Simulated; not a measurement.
# SiGeF (quartet): wB97M-V, HSE06, B2PLYP, RPA-PBE over vertical spin and charge gaps and displaced geometries, cc-pVDZ, part 2 of 3

Gaussian basis; cc-pVDZ, all electrons in the functionals, frozen cores in the correlation of double hybrids and RPA. Earlier steps stand in the parts before.

## (8) wB97M-V, displaced geometry v2

Input file in.yaml:

```yaml
crystal:
  periodic: [false, false, false]
  atoms:
    - {symbol: F, position_ang: [0.092223, -0.631011, 2.234869]}
    - {symbol: Si, position_ang: [-0.072651, 0.635887, 1.243715]}
    - {symbol: Ge, position_ang: [0.003969, -0.080824, -1.065381]}
basis:
  gaussian: {orbitals: cc-pVDZ}
magnetization: {spin_polarized: true, initial_magnetization: 3}
hamiltonian: {xc: {name: wB97M-V}}
output: {orbitals: {seedname: orbitals}}
```

The run is started by

```console
dft run in.yaml --threads 1 --pin off --events-out ev --progress --plain --max-ram 2393MiB
```

Standard output (excerpt; [...] marks lines left out):

```text
Functional definition: wB97M-V
  name "wB97M-V"
  cite "Mardirossian & Head-Gordon, J. Chem. Phys. 144, 214110 (2016) doi:10.1063/1.4952647"
  cite "Becke, J. Chem. Phys. 107, 8554 (1997) doi:10.1063/1.475007"
  cite "Vydrov & Van Voorhis, J. Chem. Phys. 133, 244103 (2010) doi:10.1063/1.3521275"
  # Of w^i u^j: cxij and so on, Table III.
[...]
  gx(w, u) = 1 - cx + cx01*u + cx10*w
[...]
643 factors; integrals over basis functions are off by at most 7.1e-4 eV
166 factors; integrals over basis functions are off by at most 3.8e-6 eV
[...]
mean field -67106.37296439 eV, -2466.1137201082 hartree, gradient 4.2e-5 eV, S^2 3.754637; 0 other end points of the search recorded, 0 dependent functions left out
reference -67106.37299425 eV, -2466.1137212054 hartree; 29, 26 occupied and 30, 33 virtual orbitals, 643 factors
Total energy: -67106.37299425 eV, -2466.1137212054 hartree
```

It took 12 s on 1 thread of Arm Neoverse V2, shared host; peak memory 0.26 GiB.

From the report: ⟨S²⟩ of the determinant 3.755 (pure quartet: 3.75).

From charge 0, quartet: -0.4 kcal/mol.

## (9) HSE06, charge 0, quartet

Input file in.yaml:

```yaml
crystal:
  periodic: [false, false, false]
  atoms:
    - {symbol: F, position_ang: [0.000000, -0.643638, 2.239660]}
    - {symbol: Si, position_ang: [0.000000, 0.614886, 1.236912]}
    - {symbol: Ge, position_ang: [0.000000, -0.069401, -1.064004]}
basis:
  gaussian: {orbitals: cc-pVDZ}
magnetization: {spin_polarized: true, initial_magnetization: 3}
hamiltonian: {xc: {name: HSE06}}
```

Launched as before.

Standard output (excerpt; [...] marks lines left out):

```text
Functional definition: HSE06
  name "HSE06"
  cite "Heyd, Scuseria & Ernzerhof, J. Chem. Phys. 118, 8207 (2003) doi:10.1063/1.1564060"
  cite "Krukau, Vydrov, Izmaylov & Scuseria, J. Chem. Phys. 125, 224106 (2006) doi:10.1063/1.2404663"
  cite "Heyd & Scuseria, J. Chem. Phys. 120, 7274 (2004) doi:10.1063/1.1668634"
  cite "Ernzerhof & Perdew, J. Chem. Phys. 109, 3313 (1998) doi:10.1063/1.476928"
[...]
643 factors; integrals over basis functions are off by at most 7.1e-4 eV
56 factors; integrals over basis functions are off by at most 3.8e-7 eV
[...]
mean field -67097.35146180 eV, -2465.7821860029 hartree, gradient 2.5e-5 eV, S^2 3.754418; 0 other end points of the search recorded, 0 dependent functions left out
reference -67097.35149429 eV, -2465.7821871968 hartree; 29, 26 occupied and 30, 33 virtual orbitals, 643 factors
Total energy: -67097.35149429 eV, -2465.7821871968 hartree
```

It took 2.6 s on 1 thread of Arm Neoverse V2, shared host.

From the report: ⟨S²⟩ of the determinant 3.754 (pure quartet: 3.75).

## (10) HSE06, charge 0, doublet

in.yaml, as its differences from that of step 9:

```diff
@@ -8,3 +8,3 @@
   gaussian: {orbitals: cc-pVDZ}
-magnetization: {spin_polarized: true, initial_magnetization: 3}
+magnetization: {spin_polarized: true, initial_magnetization: 1}
 hamiltonian: {xc: {name: HSE06}}
```

The command is unchanged.

Standard output (excerpt; [...] marks lines left out):

```text
Functional definition: HSE06
  name "HSE06"
  cite "Heyd, Scuseria & Ernzerhof, J. Chem. Phys. 118, 8207 (2003) doi:10.1063/1.1564060"
  cite "Krukau, Vydrov, Izmaylov & Scuseria, J. Chem. Phys. 125, 224106 (2006) doi:10.1063/1.2404663"
  cite "Heyd & Scuseria, J. Chem. Phys. 120, 7274 (2004) doi:10.1063/1.1668634"
  cite "Ernzerhof & Perdew, J. Chem. Phys. 109, 3313 (1998) doi:10.1063/1.476928"
[...]
643 factors; integrals over basis functions are off by at most 7.1e-4 eV
56 factors; integrals over basis functions are off by at most 3.8e-7 eV
[...]
mean field -67097.27271436 eV, -2465.7792920878 hartree, gradient 5.8e-6 eV, S^2 1.443659; 15 other end points of the search recorded, 0 dependent functions left out
reference -67097.27274461 eV, -2465.7792931995 hartree; 28, 27 occupied and 31, 32 virtual orbitals, 643 factors
Total energy: -67097.27274461 eV, -2465.7792931995 hartree
```

Wall time 28 s (1 thread of Arm Neoverse V2, shared host).

From the report: ⟨S²⟩ of the determinant 1.444 (pure doublet: 0.75). The determinant is far from a pure spin state, so its energy mixes those of several spin states (harmless only where they are near-degenerate, as at dissociation).

From charge 0, quartet: +1.8 kcal/mol.

## (11) HSE06, charge 0, sextet

in.yaml, as its differences from that of step 10:

```diff
@@ -8,3 +8,3 @@
   gaussian: {orbitals: cc-pVDZ}
-magnetization: {spin_polarized: true, initial_magnetization: 1}
+magnetization: {spin_polarized: true, initial_magnetization: 5}
 hamiltonian: {xc: {name: HSE06}}
```

Same command.

Standard output (excerpt; [...] marks lines left out):

```text
Functional definition: HSE06
  name "HSE06"
  cite "Heyd, Scuseria & Ernzerhof, J. Chem. Phys. 118, 8207 (2003) doi:10.1063/1.1564060"
  cite "Krukau, Vydrov, Izmaylov & Scuseria, J. Chem. Phys. 125, 224106 (2006) doi:10.1063/1.2404663"
  cite "Heyd & Scuseria, J. Chem. Phys. 120, 7274 (2004) doi:10.1063/1.1668634"
  cite "Ernzerhof & Perdew, J. Chem. Phys. 109, 3313 (1998) doi:10.1063/1.476928"
[...]
643 factors; integrals over basis functions are off by at most 7.1e-4 eV
56 factors; integrals over basis functions are off by at most 3.8e-7 eV
[...]
mean field -67093.32813435 eV, -2465.6343314462 hartree, gradient 8.0e-5 eV, S^2 8.752311; 0 other end points of the search recorded, 0 dependent functions left out
reference -67093.32816708 eV, -2465.6343326490 hartree; 30, 25 occupied and 29, 34 virtual orbitals, 643 factors
Total energy: -67093.32816708 eV, -2465.6343326490 hartree
```

Wall time 2.6 s (1 thread of Arm Neoverse V2, shared host).

From the report: ⟨S²⟩ of the determinant 8.752 (pure sextet: 8.75).

From charge 0, quartet: +92.8 kcal/mol.

## (12) HSE06, charge 1, triplet

in.yaml, as its differences from that of step 11:

```diff
@@ -8,3 +8,4 @@
   gaussian: {orbitals: cc-pVDZ}
-magnetization: {spin_polarized: true, initial_magnetization: 5}
+total_charge: 1
+magnetization: {spin_polarized: true, initial_magnetization: 2}
 hamiltonian: {xc: {name: HSE06}}
```

Launched as before.

Standard output (excerpt; [...] marks lines left out):

```text
Functional definition: HSE06
  name "HSE06"
  cite "Heyd, Scuseria & Ernzerhof, J. Chem. Phys. 118, 8207 (2003) doi:10.1063/1.1564060"
  cite "Krukau, Vydrov, Izmaylov & Scuseria, J. Chem. Phys. 125, 224106 (2006) doi:10.1063/1.2404663"
  cite "Heyd & Scuseria, J. Chem. Phys. 120, 7274 (2004) doi:10.1063/1.1668634"
  cite "Ernzerhof & Perdew, J. Chem. Phys. 109, 3313 (1998) doi:10.1063/1.476928"
[...]
643 factors; integrals over basis functions are off by at most 7.1e-4 eV
56 factors; integrals over basis functions are off by at most 3.8e-7 eV
[...]
mean field -67089.65623039 eV, -2465.4993914647 hartree, gradient 2.5e-5 eV, S^2 2.014456; 6 other end points of the search recorded, 0 dependent functions left out
reference -67089.65626054 eV, -2465.4993925726 hartree; 28, 26 occupied and 31, 33 virtual orbitals, 643 factors
Total energy: -67089.65626054 eV, -2465.4993925726 hartree
```

It took 6.5 s on 1 thread of Arm Neoverse V2, shared host.

From the report: ⟨S²⟩ of the determinant 2.014 (pure triplet: 2.00).

From charge 0, quartet: +177.5 kcal/mol.

## (13) B2PLYP, charge 0, quartet

in.yaml, as its differences from that of step 12:

```diff
@@ -8,4 +8,4 @@
   gaussian: {orbitals: cc-pVDZ}
-total_charge: 1
-magnetization: {spin_polarized: true, initial_magnetization: 2}
-hamiltonian: {xc: {name: HSE06}}
+magnetization: {spin_polarized: true, initial_magnetization: 3}
+hamiltonian: {xc: {name: B2PLYP}}
+correlation: {electrons: outside_noble_gas}
```

The command is unchanged.

Standard output (excerpt; [...] marks lines left out):

```text
Functional definition: B2PLYP
  name "B2PLYP"
  cite "Grimme, J. Chem. Phys. 124, 034108 (2006) doi:10.1063/1.2148954"
  cite "Becke, Phys. Rev. A 38, 3098 (1988) doi:10.1103/PhysRevA.38.3098"
  cite "Lee, Yang & Parr, Phys. Rev. B 37, 785 (1988) doi:10.1103/PhysRevB.37.785"
[...]
643 factors; integrals over basis functions are off by at most 7.1e-4 eV
[...]
mean field -67091.02713394 eV, -2465.5497712407 hartree, gradient 5.0e-6 eV, S^2 3.758484; 0 other end points of the search recorded, 0 dependent functions left out
20 core orbitals not correlated: weight in the atoms' cores, before any rotation towards them, 0.999 or more for the frozen orbitals, at most 0.001 for the correlated occupied ones
reference -67091.02725968 eV, -2465.5497758615 hartree; 9, 6 occupied and 30, 33 virtual orbitals, 643 factors
second order -10.55899786 eV of doubles, -0.00000000 eV of singles
Total energy: -67093.87818910 eV, -2465.6545455853 hartree
```

It took 3.2 s on 1 thread of Arm Neoverse V2, shared host.

From the report: ⟨S²⟩ of the determinant 3.758 (pure quartet: 3.75).

## (14) B2PLYP, charge 0, doublet

in.yaml, as its differences from that of step 13:

```diff
@@ -8,3 +8,3 @@
   gaussian: {orbitals: cc-pVDZ}
-magnetization: {spin_polarized: true, initial_magnetization: 3}
+magnetization: {spin_polarized: true, initial_magnetization: 1}
 hamiltonian: {xc: {name: B2PLYP}}
```

Same command.

Standard output (excerpt; [...] marks lines left out):

```text
Functional definition: B2PLYP
  name "B2PLYP"
  cite "Grimme, J. Chem. Phys. 124, 034108 (2006) doi:10.1063/1.2148954"
  cite "Becke, Phys. Rev. A 38, 3098 (1988) doi:10.1103/PhysRevA.38.3098"
  cite "Lee, Yang & Parr, Phys. Rev. B 37, 785 (1988) doi:10.1103/PhysRevB.37.785"
[...]
643 factors; integrals over basis functions are off by at most 7.1e-4 eV
[...]
mean field -67090.99386445 eV, -2465.5485486094 hartree, gradient 4.8e-6 eV, S^2 1.461118; 15 other end points of the search recorded, 0 dependent functions left out
20 core orbitals not correlated: weight in the atoms' cores, before any rotation towards them, 0.999 or more for the frozen orbitals, at most 0.000 for the correlated occupied ones
reference -67090.99398935 eV, -2465.5485531996 hartree; 8, 7 occupied and 31, 32 virtual orbitals, 643 factors
second order -10.44112420 eV of doubles, -0.00000000 eV of singles
Total energy: -67093.81309289 eV, -2465.6521533436 hartree
```

It took 33 s on 1 thread of Arm Neoverse V2, shared host.

From the report: ⟨S²⟩ of the determinant 1.461 (pure doublet: 0.75). The determinant is far from a pure spin state, so its energy mixes those of several spin states (harmless only where they are near-degenerate, as at dissociation).

From charge 0, quartet: +1.5 kcal/mol.

## (15) B2PLYP, charge 0, sextet

in.yaml, as its differences from that of step 14:

```diff
@@ -8,3 +8,3 @@
   gaussian: {orbitals: cc-pVDZ}
-magnetization: {spin_polarized: true, initial_magnetization: 1}
+magnetization: {spin_polarized: true, initial_magnetization: 5}
 hamiltonian: {xc: {name: B2PLYP}}
```

The command is unchanged.

Standard output (excerpt; [...] marks lines left out):

```text
Functional definition: B2PLYP
  name "B2PLYP"
  cite "Grimme, J. Chem. Phys. 124, 034108 (2006) doi:10.1063/1.2148954"
  cite "Becke, Phys. Rev. A 38, 3098 (1988) doi:10.1103/PhysRevA.38.3098"
  cite "Lee, Yang & Parr, Phys. Rev. B 37, 785 (1988) doi:10.1103/PhysRevB.37.785"
[...]
643 factors; integrals over basis functions are off by at most 7.1e-4 eV
[...]
mean field -67087.15570591 eV, -2465.4074988848 hartree, gradient 5.0e-6 eV, S^2 8.753669; 0 other end points of the search recorded, 0 dependent functions left out
20 core orbitals not correlated: weight in the atoms' cores, before any rotation towards them, 0.999 or more for the frozen orbitals, at most 0.000 for the correlated occupied ones
reference -67087.15582808 eV, -2465.4075033744 hartree; 10, 5 occupied and 29, 34 virtual orbitals, 643 factors
second order -9.37663928 eV of doubles, -0.00000000 eV of singles
Total energy: -67089.68752068 eV, -2465.5005413616 hartree
```

Run time: 3.1 s. Hardware: 1 thread of Arm Neoverse V2, shared host.

From the report: ⟨S²⟩ of the determinant 8.754 (pure sextet: 8.75).

From charge 0, quartet: +96.6 kcal/mol.

## (16) B2PLYP, charge 1, triplet

in.yaml, as its differences from that of step 15:

```diff
@@ -8,3 +8,4 @@
   gaussian: {orbitals: cc-pVDZ}
-magnetization: {spin_polarized: true, initial_magnetization: 5}
+total_charge: 1
+magnetization: {spin_polarized: true, initial_magnetization: 2}
 hamiltonian: {xc: {name: B2PLYP}}
```

The command is unchanged.

Standard output (excerpt; [...] marks lines left out):

```text
Functional definition: B2PLYP
  name "B2PLYP"
  cite "Grimme, J. Chem. Phys. 124, 034108 (2006) doi:10.1063/1.2148954"
  cite "Becke, Phys. Rev. A 38, 3098 (1988) doi:10.1103/PhysRevA.38.3098"
  cite "Lee, Yang & Parr, Phys. Rev. B 37, 785 (1988) doi:10.1103/PhysRevB.37.785"
[...]
643 factors; integrals over basis functions are off by at most 7.1e-4 eV
[...]
mean field -67083.64823050 eV, -2465.2786015409 hartree, gradient 2.3e-6 eV, S^2 2.024320; 4 other end points of the search recorded, 0 dependent functions left out
20 core orbitals not correlated: weight in the atoms' cores, before any rotation towards them, 1.000 or more for the frozen orbitals, at most 0.000 for the correlated occupied ones
reference -67083.64834784 eV, -2465.2786058532 hartree; 8, 6 occupied and 31, 33 virtual orbitals, 643 factors
second order -10.17972187 eV of doubles, -0.00000000 eV of singles
Total energy: -67086.39687275 eV, -2465.3796122804 hartree
```

Wall time 5.5 s (1 thread of Arm Neoverse V2, shared host).

From the report: ⟨S²⟩ of the determinant 2.024 (pure triplet: 2.00).

From charge 0, quartet: +172.5 kcal/mol.

## (17) B2PLYP, charge 1, quintet

in.yaml, as its differences from that of step 16:

```diff
@@ -9,3 +9,3 @@
 total_charge: 1
-magnetization: {spin_polarized: true, initial_magnetization: 2}
+magnetization: {spin_polarized: true, initial_magnetization: 4}
 hamiltonian: {xc: {name: B2PLYP}}
```

Same command.

Standard output (excerpt; [...] marks lines left out):

```text
Functional definition: B2PLYP
  name "B2PLYP"
  cite "Grimme, J. Chem. Phys. 124, 034108 (2006) doi:10.1063/1.2148954"
  cite "Becke, Phys. Rev. A 38, 3098 (1988) doi:10.1103/PhysRevA.38.3098"
  cite "Lee, Yang & Parr, Phys. Rev. B 37, 785 (1988) doi:10.1103/PhysRevB.37.785"
[...]
643 factors; integrals over basis functions are off by at most 7.1e-4 eV
[...]
mean field -67080.57627994 eV, -2465.1657094402 hartree, gradient 5.6e-6 eV, S^2 6.004042; 6 other end points of the search recorded, 0 dependent functions left out
20 core orbitals not correlated: weight in the atoms' cores, before any rotation towards them, 1.000 or more for the frozen orbitals, at most 0.000 for the correlated occupied ones
reference -67080.57640277 eV, -2465.1657139540 hartree; 9, 5 occupied and 30, 34 virtual orbitals, 643 factors
second order -9.77836228 eV of doubles, -0.00000000 eV of singles
Total energy: -67083.21656059 eV, -2465.2627379642 hartree
```

Run time: 6.5 s. Hardware: 1 thread of Arm Neoverse V2, shared host.

From the report: ⟨S²⟩ of the determinant 6.004 (pure quintet: 6.00).

From charge 0, quartet: +245.9 kcal/mol.

(Part 2 of 3 ends here.)
